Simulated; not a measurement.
# InSb: guest atoms put in, part 2 of 2

The task, for InSb: relax the crystal and put H on empty sites and find the uptake energy and the swelling.

DFT PBE, scalar-relativistic, plane waves, PAW.

## Step 5: Probe: one point at the start

input.yaml

```yaml
crystal:
  lattice:
    - [0.0, 6.6349423376, 6.6349423376]
    - [6.6349423376, 0.0, 6.6349423376]
    - [3.3174711688, 3.3174711688, 0.0]
  atoms:
    - { symbol: In, position: [0.5, 0.0, 0.0] }
    - { symbol: In, position: [0.5, 0.5, 0.0] }
    - { symbol: In, position: [0.0, 0.0, 0.0] }
    - { symbol: In, position: [0.0, 0.5, 0.0] }
    - { symbol: Sb, position: [0.125, 0.125, 0.25] }
    - { symbol: Sb, position: [0.125, 0.625, 0.25] }
    - { symbol: Sb, position: [0.625, 0.125, 0.25] }
    - { symbol: Sb, position: [0.625, 0.625, 0.25] }
    - { symbol: H, position: [0.25, 0.25, 0.5] }
basis:
  ecutwfc: 420
kpoints:
  mp_grid: { grid: [6, 6, 6] }
hamiltonian:
  xc: pbe
scf:
  occupations: { method: gaussian, width: 0.1 }
output:
  forces: true
  stress: true
  eigenvalues: true
```

Launch:

```bash
$ dft run input.yaml --threads 2 --pin off --max-ram 5120MiB --backend cpu --events-out ev --progress --plain --runs-dir out
```

Standard output (excerpt; [...] marks lines left out):

```text
[...]
SCF converged after 9 iterations
Free energy (F): -48344.208070 eV
[...]
E sigma→0 (E₀):  -48344.198821 eV
Entropy (-TS):   -0.018498 eV (-2.055 meV/atom)
Fermi energy:    6.471788 eV
[...]
--- Forces (eV/Å), atoms counted from 1 ---
  atom   1  In     0.00832096    -0.00832096     0.00260286
  atom   2  In     0.00000000     0.00000000    -0.01454747
  atom   3  In    -0.00000000    -0.00000000     0.00880293
  atom   4  In    -0.00832096     0.00832096     0.00260286
  atom   5  Sb    -0.00000000     0.00000000     0.38180474
  atom   6  Sb    -0.18009860     0.18009860    -0.15003603
  atom   7  Sb     0.18009860    -0.18009860    -0.15003603
  atom   8  Sb    -0.00000000     0.00000000    -0.01202035
[...]
--- Stress (GPa, compression-positive) ---
        0.022908       0.030527      -0.000000
        0.030527       0.022908       0.000000
        0.000000       0.000000      -0.113204
  P = ⅓ Tr σ = -0.0225 GPa (-0.225 kbar)
--- Band table (eV; the first three rows and the last of 52) ---
[...]
```

It took 53 s on 2 threads of Arm Neoverse V1, shared host; peak memory 1 GiB.

Read-out: pressure 0.0 GPa, largest force 0.38 eV/Å, gap on this mesh none (metal). Stress or forces are large, so a loose relaxation on a coarse mesh comes first.

## Step 6: A loose first relaxation

input.yaml, as its differences from that of step 5:

```diff
@@ -27 +27,6 @@
   eigenvalues: true
+relax:
+  adjacent_minimum: "off"
+  f_tol: 0.0325
+  max_steps: 70
+  cell: { stress_tol: 0.24 }
```

Launch:

```bash
$ dft run input.yaml --threads 2 --pin off --max-ram 5120MiB --backend cpu --events-out ev --progress --plain --runs-dir out
```

Standard output:

```text
Warning: RAYON_NUM_THREADS=2 ignored (pool sized by the plan → 2); use --threads N
[... 4 set-up lines as earlier in the session ...]
Pseudopotential: H, paw, valence charge 1, recommended cutoff 420 eV (normal), H.paw
[... 5 set-up lines as earlier in the session ...]
Crystal: 9 atoms, lattice volume = 292.086 Å³
Basis set: ecut = 420 eV, 5755 PW (Γ), exchange–correlation on 128×128×64 points (8 copies of the dense FFT grid, shifted against one another)
Bands: 68, of which v1, the nominal top of the filled ones, is band 57 counted from 1 (56 counted from 0)
Symmetry: 4 space group operations
Space group: Amm2 (ITA 38), of the structure as read, at distance tolerance 6.6e-5 Å
k-points: 52 of 216 (time reversal used)
[... 2 set-up lines as earlier in the session ...]
Non-local potential: H, projectors of the file, l = 0: 2, l = 1: 1
[... 3 set-up lines as earlier in the session ...]
PAW one-centre angular grid: H, 110 points (default); XC on 64 Gauss nodes
[... 3 set-up lines as earlier in the session ...]
SCF iter   1: F=—  HF=-48344.223919 eV  |F-HF|=—  |Δ(HF+E_count)|=         —  Δρ=2.57e-3  dr2=4.28e-2  ethr=1.77e-3  ⟨swp⟩=6.2  Hψ=13465  notcnv=0
preconditioner: auto → LDOS  [metal: Δε(μ)=0.001 eV  Ē_g=12.828 eV  σ=0.100 eV  W_gap=0.01  n_scr=64 (ndim 8)  ℏωp=18.6 eV  f_vac=0.108  D(μ)=3.40/eV (n_scr^D=10)  β→1.0]
SCF iter   2: F=—  HF=-48344.213214 eV  |F-HF|=—  |Δ(HF+E_count)|=   1.07e-2  Δρ=2.04e-3  dr2=2.16e-2  ethr=3.79e-5  ⟨swp⟩=2.0  Hψ=6083  notcnv=0  defer=20
SCF iter   3: F=—  HF=-48344.210199 eV  |F-HF|=—  |Δ(HF+E_count)|=   3.02e-3  Δρ=1.41e-3  dr2=1.11e-2  ethr=1.91e-5  ⟨swp⟩=2.0  Hψ=5175  notcnv=0  defer=20
SCF iter   4: F=—  HF=-48344.208789 eV  |F-HF|=—  |Δ(HF+E_count)|=   1.41e-3  Δρ=8.69e-4  dr2=4.20e-3  ethr=9.83e-6  ⟨swp⟩=1.8  Hψ=3940  notcnv=0  defer=20
SCF iter   5: F=—  HF=-48344.208109 eV  |F-HF|=—  |Δ(HF+E_count)|=   6.79e-4  Δρ=3.49e-4  dr2=5.84e-4  ethr=3.72e-6  ⟨swp⟩=2.8  Hψ=5210  notcnv=0  defer=20
SCF iter   6: F=—  HF=-48344.207964 eV  |F-HF|=—  |Δ(HF+E_count)|=   1.46e-4  Δρ=8.97e-5  dr2=2.79e-5  ethr=5.17e-7  ⟨swp⟩=2.0  Hψ=5423  notcnv=0  defer=20
SCF iter   7: F=—  HF=-48344.208070 eV  |F-HF|=—  |Δ(HF+E_count)|=   1.06e-4  Δρ=2.33e-5  dr2=1.70e-6  ethr=2.47e-8  ⟨swp⟩=2.0  Hψ=5257  notcnv=0  defer=19
SCF iter   8: F=—  HF=-48344.208070 eV  |F-HF|=—  |Δ(HF+E_count)|=   2.07e-7  Δρ=6.37e-6  dr2=1.57e-7  ethr=1.51e-9  ⟨swp⟩=2.0  Hψ=5426  notcnv=0  defer=19
SCF iter   9: F=-48344.208070 eV  HF=-48344.208070 eV  |F-HF|=3.27e-10  |Δ(HF+E_count)|=   7.01e-8  Δρ=2.47e-6  dr2=1.32e-8  ethr=8.85e-11  ⟨swp⟩=11.4  Hψ=16700  notcnv=0
SCF 1 converged in 9 iterations: F = -48344.208070 eV  dr2 = 1.32e-8
relax step   1: F+E_penalty+E_count = -48344.20807020 eV  Δ(F+E_penalty+E_count) = +0.000e0 eV  max|allowed force component| = 3.818e-1 eV/Å  Δτ_max = 0.0000 Å  P = -0.022 GPa  Ω = 292.086 Å³  (9 SCF iters, dr2 threshold 1.00e-7 eV, accepted)
[... from here on, the SCF cycles and remarks between the steps are left out, and one step in 2 is shown ...]
relax step   2: F+E_penalty+E_count = -48344.21575118 eV  Δ(F+E_penalty+E_count) = -7.681e-3 eV  max|allowed force component| = 3.262e-1 eV/Å  Δτ_max = 0.1272 Å  P = +0.104 GPa  Ω = 292.414 Å³  energy of the carried Pulay correction = -7.321e-5 eV  (8 SCF iters, dr2 threshold 9.00e-7 eV, accepted)
relax step   4: F+E_penalty+E_count = -48344.32243234 eV  Δ(F+E_penalty+E_count) = -7.006e-2 eV  max|allowed force component| = 3.533e-1 eV/Å  Δτ_max = 0.1955 Å  P = -0.001 GPa  Ω = 292.537 Å³  energy of the carried Pulay correction = -1.005e-4 eV  (8 SCF iters, dr2 threshold 9.00e-7 eV, accepted)
relax step   6: F+E_penalty+E_count = -48344.53264485 eV  Δ(F+E_penalty+E_count) = -1.104e-1 eV  max|allowed force component| = 3.916e-1 eV/Å  Δτ_max = 0.1944 Å  P = +0.225 GPa  Ω = 293.380 Å³  energy of the carried Pulay correction = -2.882e-4 eV  (8 SCF iters, dr2 threshold 9.00e-7 eV, accepted)
relax step   8: F+E_penalty+E_count = -48344.68700464 eV  Δ(F+E_penalty+E_count) = -6.190e-2 eV  max|allowed force component| = 1.767e-1 eV/Å  Δτ_max = 0.1919 Å  P = +0.203 GPa  Ω = 298.238 Å³  energy of the carried Pulay correction = -1.360e-3 eV  (8 SCF iters, dr2 threshold 9.00e-7 eV, accepted)
relax step  10: F+E_penalty+E_count = -48344.73390994 eV  Δ(F+E_penalty+E_count) = -1.593e-2 eV  max|allowed force component| = 2.407e-1 eV/Å  Δτ_max = 0.2000 Å  P = -0.225 GPa  Ω = 303.601 Å³  energy of the carried Pulay correction = -2.522e-3 eV  (9 SCF iters, dr2 threshold 9.00e-7 eV, accepted)
relax step  12: F+E_penalty+E_count = -48344.76539288 eV  Δ(F+E_penalty+E_count) = -1.756e-2 eV  max|allowed force component| = 1.752e-1 eV/Å  Δτ_max = 0.0629 Å  P = +0.122 GPa  Ω = 299.987 Å³  energy of the carried Pulay correction = -1.741e-3 eV  (9 SCF iters, dr2 threshold 9.00e-7 eV, accepted)
relax step  13: F+E_penalty+E_count = -48344.66255583 eV  Δ(F+E_penalty+E_count) = +1.028e-1 eV  max|allowed force component| = 1.788e0 eV/Å  Δτ_max = 0.1925 Å  P = +0.920 GPa  Ω = 293.607 Å³  energy of the carried Pulay correction = -3.387e-4 eV  (7 SCF iters, dr2 threshold 9.00e-7 eV, rejected (line search))
[... 6 lines left out ...]
Step cancelled. What follows is not a result of the run: it is the report of the last solve that finished, which converged after 7 SCF iterations.
Free energy (F): -48344.662556 eV
Harris-Foulkes:  -48344.662556 eV  (|F-HF|=8.53e-8)
Internal energy: -48344.659735 eV  (E = F + TS)
E sigma→0 (E₀):  -48344.661145 eV
Entropy (-TS):   -0.002821 eV (-0.313 meV/atom)
Fermi energy:    6.693844 eV
--- Per-component energies (eV) ---
  E_band       = -1125.114260
  E_kinetic    = 1811.046810
  E_local      = -13151.059853  (includes V_loc(G=0)·N_el)
  E_nonlocal   = 2919.750231
  E_hartree    = 5641.331910
  E_xc         = -1421.334366
  E_vxc        = -790.306150  (∫ρ·V_xc dr)
  E_paw        = -34924.232830  (= ΣΔE_a)
  E_vpaw       = -3197.203574  (= ΣTr[D̂ρ^β])
  E_aug_tail   = -0.001049  (compensation charges beyond the density's cutoff)
  E_ewald      = -9220.160588
  E_smearing   = -0.002821  (= −TS)
  E_closure    = -0.000000  (closes the sum)
  Σ components = -48344.662556   (vs F -48344.662556, Δ=0.00e0)
--- Forces (eV/Å), atoms counted from 1 ---
  atom   1  In    -0.09242021     0.09242021    -0.06520230
  atom   2  In    -0.00000000    -0.00000000    -0.05270800
  atom   3  In    -0.00000000    -0.00000000    -1.78782683
  atom   4  In     0.09242021    -0.09242021    -0.06520230
  atom   5  Sb     0.00000000     0.00000000     0.47231850
  atom   6  Sb    -0.05658438     0.05658438     0.02902569
  atom   7  Sb     0.05658438    -0.05658438     0.02902569
  atom   8  Sb     0.00000000     0.00000000     0.09126203
  atom   9  H      0.00000000     0.00000000     1.34930929
  max |Σ_I F_I| component: 1.76e-6 eV/Å
--- Stress (GPa, compression-positive) ---
        0.797481       0.522382       0.000000
        0.522382       0.797481      -0.000000
        0.000000      -0.000000       1.059022
  P = ⅓ Tr σ = 0.8847 GPa (8.847 kbar)
--- Band table (eV; the first three rows and the last of 52) ---
[... 4 lines left out ...]
End of that report.
Error: SIGTERM received: cancelled by the caller after 2 completed SCF iterations
```

Wall time 16 min (2 threads of Arm Neoverse V1, shared host).

The steps of the relaxation:

```tsv
step	energy from step 1 (eV/cell)	largest force component (eV/Å)	pressure (GPa)	volume (Å³)
1	0.0000	0.3818	-0.02	292.09
2	-0.0077	0.3262	0.10	292.41
3	-0.0443	0.1915	-0.02	292.55
4	-0.1144	0.3533	0.00	292.54
5	-0.2142	0.4084	0.08	292.75
6	-0.3246	0.3916	0.23	293.38
7	-0.4170	0.3145	0.27	295.34
8	-0.4789	0.1767	0.20	298.24
9	-0.5099	0.1613	0.06	301.74
10	-0.5258	0.2407	-0.23	303.60
11	-0.5398	0.1513	-0.05	301.89
12	-0.5573	0.1752	0.12	299.99
13x	-0.4545	1.7878	0.92	293.61
```

Step 1 is the start. 1 step was tried and not accepted (marked x). Time ran out after 13 steps; the run had not converged.

| input's cell | before | last step | change |
| --- | --- | --- | --- |
| a (Å) | 9.383 | 9.450 | +0.7 % |
| b (Å) | 9.383 | 9.450 | +0.7 % |
| c (Å) | 4.692 | 4.754 | +1.3 % |
| α (°) | 60.00 | 59.80 | -0.20° |
| β (°) | 60.00 | 59.80 | -0.20° |
| γ (°) | 60.00 | 60.33 | +0.33° |
| volume (Å³/atom) | 32.45 | 33.33 | +2.7 % |

Largest move: H9, 1.45 Å, apart from the change of the cell.

## Step 7: Case: 1 H put on empty site 2 in a repeat of 4 host cells


The cell holds 4 In, 4 Sb, 1 H: a = 9.383 Å, b = 9.383 Å, c = 4.692 Å, α = 60.00°, β = 60.00°, γ = 60.00°.

## Step 8: A first look at the start

input.yaml, as its differences from that of step 6:

```diff
@@ -14,3 +14,3 @@
     - { symbol: Sb, position: [0.625, 0.625, 0.25] }
-    - { symbol: H, position: [0.25, 0.25, 0.5] }
+    - { symbol: H, position: [0.375, 0.375, 0.75] }
 basis:
@@ -27,6 +27 @@
   eigenvalues: true
-relax:
-  adjacent_minimum: "off"
-  f_tol: 0.0325
-  max_steps: 70
-  cell: { stress_tol: 0.24 }
```

Launch:

```bash
$ dft run input.yaml --threads 2 --pin off --max-ram 5120MiB --backend cpu --events-out ev --progress --plain --runs-dir out
```

Standard output (excerpt; [...] marks lines left out):

```text
Warning: RAYON_NUM_THREADS=2 ignored (pool sized by the plan → 2); use --threads N
[...]
[... 5 set-up lines as earlier in the session ...]
[...]
Crystal: 9 atoms, lattice volume = 292.086 Å³
Basis set: ecut = 420 eV, 5755 PW (Γ), exchange–correlation on 128×128×64 points (8 copies of the dense FFT grid, shifted against one another)
Bands: 68, of which v1, the nominal top of the filled ones, is band 57 counted from 1 (56 counted from 0)
[... 2 set-up lines as earlier in the session ...]
k-points: 52 of 216 (time reversal used)
[...]
SCF converged after 9 iterations
Free energy (F): -48344.112044 eV
[...]
E sigma→0 (E₀):  -48344.100375 eV
Entropy (-TS):   -0.023339 eV (-2.593 meV/atom)
Fermi energy:    6.311358 eV
[...]
--- Forces (eV/Å), atoms counted from 1 ---
  atom   1  In     0.16718214    -0.16718214     0.20978805
  atom   2  In     0.00000000    -0.00000000    -0.38147419
  atom   3  In     0.00000000    -0.00000000    -0.07849303
  atom   4  In    -0.16718214     0.16718214     0.20978805
  atom   5  Sb    -0.00000000    -0.00000000    -0.01225866
  atom   6  Sb     0.03070055    -0.03070055     0.00440910
  atom   7  Sb    -0.03070055     0.03070055     0.00440910
  atom   8  Sb    -0.00000000     0.00000000     0.01433670
[...]
--- Stress (GPa, compression-positive) ---
       -0.230682       0.023255      -0.000000
        0.023255      -0.230682       0.000000
        0.000000       0.000000      -0.135552
  P = ⅓ Tr σ = -0.1990 GPa (-1.990 kbar)
--- Band table (eV; the first three rows and the last of 52) ---
[...]
```

It took 55 s on 2 threads of Arm Neoverse V1, shared host; peak memory 1 GiB.

## Step 9: Summary of results

What follows sums up all 2 parts. Changes of volume or cell count from the first structure of part 1.

```
                                                               quantity                                                                      value
                                            relaxed cell (conventional)  a = 6.635 Å, b = 6.635 Å, c = 6.635 Å, α = 90.00°, β = 90.00°, γ = 90.00°
                                                   space group (0.01 Å)                                                            F-43m (No. 216)
                                                                 volume                                                              36.51 Å³/atom
formation energy (elements from runs with the same settings, not shown)                                                              -0.13 eV/atom
                    1 H put on empty site 1 in a repeat of 4 host cells                                       last run: coarse relaxation, timeout
                    1 H put on empty site 2 in a repeat of 4 host cells                                          last run: coarse probe, converged
```

What this shows: The cell grew by 7.4 % in volume on relaxing. Cases that were not finished in the time allowed give no energy. The runs treat Sb without spin-orbit coupling.
